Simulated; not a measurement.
# GaP: two normal modes frozen in, part 2 of 2

How does the energy of GaP (P6_3mc, No. 186; 4 atoms in the cell) change over two coordinates at once? A grid of runs gives the map.

DFT PBEsol, scalar-relativistic, plane waves, PAW. Earlier steps stand in the parts before.

**9. Grid point (−0.059 Å, −0.079 Å)**

File input.yaml:

```yaml
crystal:
  lattice:
    - [3.8331308375, 0.0, 0.0]
    - [-1.9165654187, 3.3195886813, 0.0]
    - [0.0, 0.0, 6.3187970033]
  atoms:
    - { symbol: Ga, position: [0.6566589311, 0.343945567, 0.5000605431] }
    - { symbol: Ga, position: [0.3539533026, 0.6772789003, 6.05431e-05] }
    - { symbol: P, position: [0.668658735, 0.3094448316, 0.8739394569] }
    - { symbol: P, position: [0.3074527632, 0.6427781649, 0.3739394569] }
basis:
  ecutwfc: 420
kpoints:
  mp_grid: { grid: [9, 9, 4] }
hamiltonian:
  xc: pbesol
  pseudopotentials: { kind: paw, paw: { folder: soft_1 } }
scf:
  occupations: { method: gaussian, width: 0.05 }
output:
  forces: true
  stress: true
  eigenvalues: true
```

Launch:

```
dft run input.yaml --threads 1 --pin off --max-ram 2048MiB --backend cpu --events-out ev --progress --plain --runs-dir out
```

Standard output, cut to the lines that bear on the results:

```text
[...]
SCF converged after 8 iterations
Free energy (F): -8967.949024 eV
[...]
E sigma→0 (E₀):  -8967.949024 eV
Fermi energy:    7.897752 eV
[...]
--- Forces (eV/Å), atoms counted from 1 ---
  atom   1  Ga     0.09012822    -1.01055719     0.11895324
  atom   2  Ga    -0.08112089    -1.31777454     0.14150765
  atom   3  P     -0.03904090     1.33093544    -0.14047604
  atom   4  P      0.03003248     0.99739407    -0.11999838
[...]
--- Stress (GPa, compression-positive) ---
        0.331353       0.127642       0.062972
        0.127642       1.000344      -2.407827
        0.062972      -2.407827      -0.042180
  P = ⅓ Tr σ = 0.4298 GPa (4.298 kbar)
--- Band table (eV; the first three rows and the last of 163) ---
  k-point 0: bands = ["-7.6193", "-7.5490", "-7.5293", "-7.5216", "-7.5044", "-7.5021", "-7.4378", "-7.4341", "-7.4178", "-7.4128", "-5.5108", "-3.4342", "0.3252", "5.8363", "5.8518", "6.8891", "7.2011", "7.3333", "8.4622", "8.9701", "10.6272", "10.8042"]
[...]
```

It took 51 s on 1 thread of Arm Neoverse N1, shared host; peak memory 0.47 GiB.

On the map this point reads 140 meV.

**10. Point (−0.117 Å, −0.040 Å)**

File input.yaml:

```yaml
crystal:
  lattice:
    - [3.8331308375, 0.0, 0.0]
    - [-1.9165654187, 3.3195886813, 0.0]
    - [0.0, 0.0, 6.3187970033]
  atoms:
    - { symbol: Ga, position: [0.6387214541, 0.3386461414, 0.5000605431] }
    - { symbol: Ga, position: [0.3665913539, 0.6719794747, 6.05431e-05] }
    - { symbol: P, position: [0.688535907, 0.3213740204, 0.8739394569] }
    - { symbol: P, position: [0.29950478, 0.6547073537, 0.3739394569] }
basis:
  ecutwfc: 420
kpoints:
  mp_grid: { grid: [9, 9, 4] }
hamiltonian:
  xc: pbesol
  pseudopotentials: { kind: paw, paw: { folder: soft_1 } }
scf:
  occupations: { method: gaussian, width: 0.05 }
output:
  forces: true
  stress: true
  eigenvalues: true
```

Launch:

```
dft run input.yaml --threads 1 --pin off --max-ram 2048MiB --backend cpu --events-out ev --progress --plain --runs-dir out
```

Standard output, cut to the lines that bear on the results:

```text
[...]
SCF converged after 8 iterations
Free energy (F): -8968.028051 eV
[...]
E sigma→0 (E₀):  -8968.028051 eV
Fermi energy:    7.884321 eV
[...]
--- Forces (eV/Å), atoms counted from 1 ---
  atom   1  Ga     0.17595151    -0.55388139     0.08105762
  atom   2  Ga    -0.16680228    -0.60926856     0.08404219
  atom   3  P     -0.07856093     0.62245793    -0.08457050
  atom   4  P      0.06941184     0.54068970    -0.08054284
[...]
--- Stress (GPa, compression-positive) ---
       -0.032787       0.265525       0.062079
        0.265525       0.319155      -1.193170
        0.062079      -1.193170      -0.449743
  P = ⅓ Tr σ = -0.0545 GPa (-0.545 kbar)
--- Band table (eV; the first three rows and the last of 163) ---
  k-point 0: bands = ["-7.5890", "-7.5134", "-7.5087", "-7.5009", "-7.4868", "-7.4812", "-7.4195", "-7.4122", "-7.4012", "-7.3912", "-5.5051", "-3.4266", "0.3459", "5.8953", "5.9087", "6.9591", "7.0934", "7.2661", "8.5026", "8.9520", "10.5803", "10.9355"]
[...]
```

It took 51 s on 1 thread of Arm Neoverse N1, shared host; peak memory 0.47 GiB.

That is 61 meV from the zero.

**11. Point (−0.176 Å, 0.000 Å)**

File input.yaml:

```yaml
crystal:
  lattice:
    - [3.8331308375, 0.0, 0.0]
    - [-1.9165654187, 3.3195886813, 0.0]
    - [0.0, 0.0, 6.3187970033]
  atoms:
    - { symbol: Ga, position: [0.6207511977, 0.3333333333, 0.5000605431] }
    - { symbol: Ga, position: [0.3792488023, 0.6666666667, 6.05431e-05] }
    - { symbol: P, position: [0.7084518827, 0.3333333333, 0.8739394569] }
    - { symbol: P, position: [0.2915481173, 0.6666666667, 0.3739394569] }
basis:
  ecutwfc: 420
kpoints:
  mp_grid: { grid: [9, 9, 4] }
hamiltonian:
  xc: pbesol
  pseudopotentials: { kind: paw, paw: { folder: soft_1 } }
scf:
  occupations: { method: gaussian, width: 0.05 }
output:
  forces: true
  stress: true
  eigenvalues: true
```

Launch:

```
dft run input.yaml --threads 1 --pin off --max-ram 2048MiB --backend cpu --events-out ev --progress --plain --runs-dir out
```

Standard output, cut to the lines that bear on the results:

```text
[...]
SCF converged after 8 iterations
Free energy (F): -8968.025631 eV
[...]
E sigma→0 (E₀):  -8968.025631 eV
Fermi energy:    7.895668 eV
[...]
--- Forces (eV/Å), atoms counted from 1 ---
  atom   1  Ga     0.26225397    -0.02506333     0.11588137
  atom   2  Ga    -0.26225397     0.02506333     0.11588137
  atom   3  P     -0.12209984    -0.00243745    -0.11588773
  atom   4  P      0.12209984     0.00243745    -0.11588773
[...]
--- Stress (GPa, compression-positive) ---
       -0.293253       0.410076       0.000000
        0.410076       0.156405       0.000000
        0.000000       0.000000      -0.994419
  P = ⅓ Tr σ = -0.3771 GPa (-3.771 kbar)
--- Band table (eV; the first three rows and the last of 123) ---
  k-point 0: bands = ["-7.5745", "-7.5067", "-7.4975", "-7.4933", "-7.4829", "-7.4716", "-7.4148", "-7.4042", "-7.3988", "-7.3840", "-5.4939", "-3.4276", "0.3796", "5.9275", "5.9501", "6.9616", "7.0546", "7.2349", "8.5566", "8.9164", "10.5340", "11.0682"]
[...]
```

It took 39 s on 1 thread of Arm Neoverse N1, shared host; peak memory 0.42 GiB.

Energy on the map's scale: 63 meV.

**12. Grid point (0.000 Å, −0.040 Å)**

File input.yaml:

```yaml
crystal:
  lattice:
    - [3.8331308375, 0.0, 0.0]
    - [-1.9165654187, 3.3195886813, 0.0]
    - [0.0, 0.0, 6.3187970033]
  atoms:
    - { symbol: Ga, position: [0.6693230707, 0.3386461414, 0.5000605431] }
    - { symbol: Ga, position: [0.3359897373, 0.6719794747, 6.05431e-05] }
    - { symbol: P, position: [0.6606870102, 0.3213740204, 0.8739394569] }
    - { symbol: P, position: [0.3273536768, 0.6547073537, 0.3739394569] }
basis:
  ecutwfc: 420
kpoints:
  mp_grid: { grid: [9, 9, 4] }
hamiltonian:
  xc: pbesol
  pseudopotentials: { kind: paw, paw: { folder: soft_1 } }
scf:
  occupations: { method: gaussian, width: 0.05 }
output:
  forces: true
  stress: true
  eigenvalues: true
```

Launch:

```
dft run input.yaml --threads 1 --pin off --max-ram 2048MiB --backend cpu --events-out ev --progress --plain --runs-dir out
```

Standard output, cut to the lines that bear on the results:

```text
[...]
SCF converged after 8 iterations
Free energy (F): -8968.055496 eV
[...]
E sigma→0 (E₀):  -8968.055496 eV
Fermi energy:    7.840372 eV
[...]
--- Forces (eV/Å), atoms counted from 1 ---
  atom   1  Ga    -0.00000000    -0.54108388     0.02739077
  atom   2  Ga    -0.00000000    -0.61893946     0.03025019
  atom   3  P      0.00000000     0.62158978    -0.03005582
  atom   4  P      0.00000000     0.53843028    -0.02759860
[...]
--- Stress (GPa, compression-positive) ---
        0.097986       0.000000      -0.000000
        0.000000       0.250953      -1.193461
       -0.000000      -1.193461       0.010993
  P = ⅓ Tr σ = 0.1200 GPa (1.200 kbar)
--- Band table (eV; the first three rows and the last of 95) ---
  k-point 0: bands = ["-7.5939", "-7.5128", "-7.5039", "-7.5030", "-7.4862", "-7.4861", "-7.4156", "-7.4155", "-7.3947", "-7.3945", "-5.5146", "-3.4228", "0.3185", "5.8842", "5.8884", "6.9434", "7.1846", "7.2228", "8.4580", "8.9823", "10.7312", "10.7362"]
[...]
```

It took 30 s on 1 thread of Arm Neoverse N1, shared host; peak memory 0.38 GiB.

On the map this point reads 33 meV.

**13. Point (−0.059 Å, 0.000 Å)**

File input.yaml:

```yaml
crystal:
  lattice:
    - [3.8331308375, 0.0, 0.0]
    - [-1.9165654187, 3.3195886813, 0.0]
    - [0.0, 0.0, 6.3187970033]
  atoms:
    - { symbol: Ga, position: [0.6513528142, 0.3333333333, 0.5000605431] }
    - { symbol: Ga, position: [0.3486471858, 0.6666666667, 6.05431e-05] }
    - { symbol: P, position: [0.6806029859, 0.3333333333, 0.8739394569] }
    - { symbol: P, position: [0.3193970141, 0.6666666667, 0.3739394569] }
basis:
  ecutwfc: 420
kpoints:
  mp_grid: { grid: [9, 9, 4] }
hamiltonian:
  xc: pbesol
  pseudopotentials: { kind: paw, paw: { folder: soft_1 } }
scf:
  occupations: { method: gaussian, width: 0.05 }
output:
  forces: true
  stress: true
  eigenvalues: true
  write_density: true
  write_potential: true
  elf: true
  volumetric_format: npy
```

Launch:

```
dft run input.yaml --threads 1 --pin off --max-ram 2048MiB --backend cpu --events-out ev --progress --plain --runs-dir out
```

Standard output, cut to the lines that bear on the results:

```text
Warning: <dir> the record states the generating functional pbe (its physics header spells it `PBE`), which answers neither for hamiltonian.xc's functional nor for the pbesol family's — results may be inconsistent (PPs are generated against a specific XC)
[...]
Warning: RAYON_NUM_THREADS=1 ignored (pool sized by the plan → 1); use --threads N
[...]
[... 4 set-up lines as earlier in the session ...]
[...]
Crystal: 4 atoms, lattice volume = 80.403 Å³
Basis set: ecut = 420 eV, 1581 PW (Γ), exchange–correlation on 54×54×90 points (8 copies of the dense FFT grid, shifted against one another)
Bands: 22, of which v1, the nominal top of the filled ones, is band 18 counted from 1 (17 counted from 0)
Symmetry: 2 space group operations
Space group: P21 (ITA 4), of the structure as read, at distance tolerance 4.3e-5 Å
k-points: 123 of 324 (time reversal used)
[...]
SCF iter   1: F=—  HF=-8968.402337 eV  |F-HF|=—  |Δ(HF+E_count)|=         —  Δρ=4.50e-2  dr2=1.26e0  ethr=3.10e-3  ⟨swp⟩=6.9  Hψ=14442  notcnv=0
[...]
SCF iter   8: F=-8968.081986 eV  HF=-8968.081986 eV  |F-HF|=2.98e-8  |Δ(HF+E_count)|=   1.87e-6  Δρ=5.08e-6  dr2=2.45e-8  ethr=2.78e-10  ⟨swp⟩=13.2  Hψ=22755  notcnv=0
[...]
SCF converged after 8 iterations
Free energy (F): -8968.081986 eV
[...]
E sigma→0 (E₀):  -8968.081986 eV
Fermi energy:    7.839986 eV
[...]
--- Forces (eV/Å), atoms counted from 1 ---
  atom   1  Ga     0.08394943    -0.00285730     0.01350527
  atom   2  Ga    -0.08394943     0.00285730     0.01350527
  atom   3  P     -0.03466266    -0.00013427    -0.01351236
  atom   4  P      0.03466266     0.00013427    -0.01351236
[...]
--- Stress (GPa, compression-positive) ---
       -0.024005       0.131952       0.000000
        0.131952       0.025632       0.000000
        0.000000       0.000000      -0.129769
  P = ⅓ Tr σ = -0.0427 GPa (-0.427 kbar)
--- Band table (eV; the first three rows and the last of 123) ---
[... band rows left out ...]
[...]
```

Run time: 53 s. Hardware: 1 thread of Arm Neoverse N1, shared host; peak memory 0.41 GiB.

Density in a lattice plane of the grid's cell (edges 3.83 and 6.32 Å, at 0.333 of the third edge), which holds Ga and P.

Values in e/Å³, 12 rows by 8 columns:
```
 0.33  0.20  0.20  0.37  0.71  0.39  0.43  0.67
 0.25  0.11  0.12  0.28  0.63  0.38  0.40  0.59
 0.12  0.05  0.06  0.15  0.42  0.73  0.70  0.36
 0.08  0.04  0.05  0.11  0.29  0.51  0.45  0.21
 0.11  0.08  0.09  0.19  0.72  3.90  1.68  0.32
 0.24  0.18  0.19  0.35  2.41 38.80 11.32  0.59
 0.30  0.30  0.30  0.34  0.75  3.89  1.67  0.41
 0.23  0.26  0.25  0.21  0.20  0.25  0.22  0.19
 0.12  0.15  0.14  0.10  0.07  0.05  0.06  0.08
 0.08  0.10  0.10  0.07  0.05  0.05  0.05  0.06
 0.12  0.14  0.14  0.13  0.14  0.16  0.15  0.13
 0.25  0.22  0.22  0.27  0.42  0.54  0.53  0.39
```
Columns run along the first of these edges and rows up along the second, over one cell in 8 and 12 even steps from the bottom left corner. Atoms in the plane (fractional): Ga at (0.65, 0.50), P at (0.68, 0.87).

ELF in the same plane.

Ten even steps from '0' (0.01) to '9' (0.90):
```
74224799733799
85335798300389
74224787200278
63113578654687
41001468999986
20001257889875
10001234444443
21112222212222
33334321000122
56666421000023
77777531000124
77777642211235
77777643222246
56665432222234
45554311000112
23432100000001
12222110000001
22222223333322
32222356666665
53223578877887
```
Columns run along the first of these edges and rows up along the second, over one cell in 14 and 20 even steps from the bottom left corner. Atoms in the plane (fractional): Ga at (0.65, 0.50), P at (0.68, 0.87).

Both are smooth fields of the valence electrons: close to the nuclei they are not physical.

The highest ELF values outside the cores: 0.91 on the P–Ga line, 0.9 Å from P.

That is 7 meV from the zero.

**14. The run at (−0.117 Å, 0.000 Å)**

File input.yaml:

```yaml
crystal:
  lattice:
    - [3.8331308375, 0.0, 0.0]
    - [-1.9165654187, 3.3195886813, 0.0]
    - [0.0, 0.0, 6.3187970033]
  atoms:
    - { symbol: Ga, position: [0.6360650501, 0.3333333333, 0.5000605431] }
    - { symbol: Ga, position: [0.3639349499, 0.6666666667, 6.05431e-05] }
    - { symbol: P, position: [0.6945155635, 0.3333333333, 0.8739394569] }
    - { symbol: P, position: [0.3054844365, 0.6666666667, 0.3739394569] }
basis:
  ecutwfc: 420
kpoints:
  mp_grid: { grid: [9, 9, 4] }
hamiltonian:
  xc: pbesol
  pseudopotentials: { kind: paw, paw: { folder: soft_1 } }
scf:
  occupations: { method: gaussian, width: 0.05 }
output:
  forces: true
  stress: true
  eigenvalues: true
```

Launch:

```
dft run input.yaml --threads 1 --pin off --max-ram 2048MiB --backend cpu --events-out ev --progress --plain --runs-dir out
```

Standard output, cut to the lines that bear on the results:

```text
Warning: <dir> the record states the generating functional pbe (its physics header spells it `PBE`), which answers neither for hamiltonian.xc's functional nor for the pbesol family's — results may be inconsistent (PPs are generated against a specific XC)
[...]
Warning: RAYON_NUM_THREADS=1 ignored (pool sized by the plan → 1); use --threads N
[...]
[... 4 set-up lines as earlier in the session ...]
[...]
Crystal: 4 atoms, lattice volume = 80.403 Å³
Basis set: ecut = 420 eV, 1581 PW (Γ), exchange–correlation on 54×54×90 points (8 copies of the dense FFT grid, shifted against one another)
Bands: 22, of which v1, the nominal top of the filled ones, is band 18 counted from 1 (17 counted from 0)
[... 2 set-up lines as earlier in the session ...]
k-points: 123 of 324 (time reversal used)
[...]
SCF iter   1: F=—  HF=-8968.380461 eV  |F-HF|=—  |Δ(HF+E_count)|=         —  Δρ=4.49e-2  dr2=1.26e0  ethr=3.10e-3  ⟨swp⟩=7.0  Hψ=14507  notcnv=0
[...]
SCF iter   8: F=-8968.061374 eV  HF=-8968.061374 eV  |F-HF|=2.96e-8  |Δ(HF+E_count)|=   1.78e-6  Δρ=5.10e-6  dr2=2.39e-8  ethr=2.78e-10  ⟨swp⟩=8.1  Hψ=13756  notcnv=0
[...]
SCF converged after 8 iterations
Free energy (F): -8968.061374 eV
[...]
E sigma→0 (E₀):  -8968.061374 eV
Fermi energy:    7.867016 eV
[...]
--- Forces (eV/Å), atoms counted from 1 ---
  atom   1  Ga     0.17055998    -0.01130420     0.05365979
  atom   2  Ga    -0.17055998     0.01130420     0.05365979
  atom   3  P     -0.07408563    -0.00075069    -0.05366634
  atom   4  P      0.07408563     0.00075069    -0.05366634
[...]
--- Stress (GPa, compression-positive) ---
       -0.122172       0.267649       0.000000
        0.267649       0.076633       0.000000
        0.000000       0.000000      -0.473592
  P = ⅓ Tr σ = -0.1730 GPa (-1.730 kbar)
--- Band table (eV; the first three rows and the last of 123) ---
[... band rows left out ...]
[...]
```

Run time: 39 s. Hardware: 1 thread of Arm Neoverse N1, shared host; peak memory 0.42 GiB.

That is 27 meV from the zero.

**15. The map**

16 points were computed, 33 more follow by symmetry. Energies in meV, from the relaxed high-symmetry cell:

| amplitude of mode 11 (358 cm⁻¹), largest displacement (Å) ↓, amplitude of mode 4 (74 cm⁻¹), largest displacement (Å) → | −0.176 | −0.117 | −0.059 | 0.000 | 0.059 | 0.117 | 0.176 |
| --- | --- | --- | --- | --- | --- | --- | --- |
| 0.119 | 365 | 328 | 307 | 300 | 307 | 328 | 365 |
| 0.079 | 197 | 161 | 140 | 133 | 140 | 161 | 197 |
| 0.040 | 97 | 61 | 40 | 33 | 40 | 61 | 97 |
| 0.000 | 63 | 27 | 7 | 0 | 7 | 27 | 63 |
| −0.040 | 97 | 61 | 40 | 33 | 40 | 61 | 97 |
| −0.079 | 197 | 161 | 140 | 133 | 140 | 161 | 197 |
| −0.119 | 365 | 328 | 307 | 300 | 307 | 328 | 365 |

The largest force on an atom (eV/Å) at each point:

| amplitude of mode 11 (358 cm⁻¹), largest displacement (Å) ↓, amplitude of mode 4 (74 cm⁻¹), largest displacement (Å) → | −0.176 | −0.117 | −0.059 | 0.000 | 0.059 | 0.117 | 0.176 |
| --- | --- | --- | --- | --- | --- | --- | --- |
| 0.119 | 2.19 | 2.17 | 2.16 | 2.16 | 2.16 | 2.17 | 2.19 |
| 0.079 | 1.36 | 1.35 | 1.34 | 1.34 | 1.34 | 1.35 | 1.36 |
| 0.040 | 0.67 | 0.64 | 0.62 | 0.62 | 0.62 | 0.64 | 0.67 |
| 0.000 | 0.29 | 0.18 | 0.09 | 0.00 | 0.09 | 0.18 | 0.29 |
| −0.040 | 0.67 | 0.64 | 0.62 | 0.62 | 0.62 | 0.64 | 0.67 |
| −0.079 | 1.36 | 1.35 | 1.34 | 1.34 | 1.34 | 1.35 | 1.36 |
| −0.119 | 2.19 | 2.17 | 2.16 | 2.16 | 2.16 | 2.17 | 2.19 |

On the same grid, band gap on the k-mesh (eV):

| amplitude of mode 11 (358 cm⁻¹), largest displacement (Å) ↓, amplitude of mode 4 (74 cm⁻¹), largest displacement (Å) → | −0.176 | −0.117 | −0.059 | 0.000 | 0.059 | 0.117 | 0.176 |
| --- | --- | --- | --- | --- | --- | --- | --- |
| 0.119 | 0.95 | 0.98 | 1.01 | 1.01 | 1.01 | 0.98 | 0.95 |
| 0.079 | 1.14 | 1.15 | 1.13 | 1.13 | 1.13 | 1.15 | 1.14 |
| 0.040 | 1.28 | 1.24 | 1.22 | 1.24 | 1.22 | 1.24 | 1.28 |
| 0.000 | 1.32 | 1.28 | 1.26 | 1.29 | 1.26 | 1.28 | 1.32 |
| −0.040 | 1.28 | 1.24 | 1.22 | 1.24 | 1.22 | 1.24 | 1.28 |
| −0.079 | 1.14 | 1.15 | 1.13 | 1.13 | 1.13 | 1.15 | 1.14 |
| −0.119 | 0.95 | 0.98 | 1.01 | 1.01 | 1.01 | 0.98 | 0.95 |

**16. Summary of results**

This closing draws on all 2 parts. Changes of volume or cell count from the first structure of part 1.

```
                       quantity                                                                                  value
                   relaxed cell             a = 3.833 Å, b = 3.833 Å, c = 6.319 Å, α = 90.00°, β = 90.00°, γ = 120.00°
           space group (0.01 Å)                                                                       P6_3mc (No. 186)
                         volume                                                                          20.10 Å³/atom
                   lowest point                                                              (0.000 Å, 0.000 Å), 0 meV
         highest computed point                                         (−0.176 Å, −0.119 Å), 365 meV above the lowest
                          modes                                                                  12 from 0 to 366 cm⁻¹
largest force on an atom (eV/Å)   0.00 at (0.000 Å, 0.000 Å) to 2.19 at (−0.176 Å, −0.119 Å); 0.00 at the lowest point
    band gap on the k-mesh (eV)  0.95 at (−0.176 Å, −0.119 Å) to 1.32 at (−0.176 Å, 0.000 Å); 1.29 at the lowest point
            time for all points                                                        13 min on 1 thread, shared host
```

Relaxation lowered the volume by 0.7 %. The cell is stable against its own zone-centre modes, which says nothing of other wave vectors. The lowest computed point is at (0.000 Å, 0.000 Å), which is the relaxed high-symmetry cell itself. The grid shows no other well, apart from its symmetry copies. The highest computed point, (−0.176 Å, −0.119 Å), lies 365 meV above the lowest. Round the minimum the two coordinates are nearly uncoupled. A rigid map gives upper bounds: relaxing the other coordinates can only lower a point.

These are semilocal Kohn-Sham gaps, which aren't the measured quantity. Such gaps usually fall short of the measured ones.
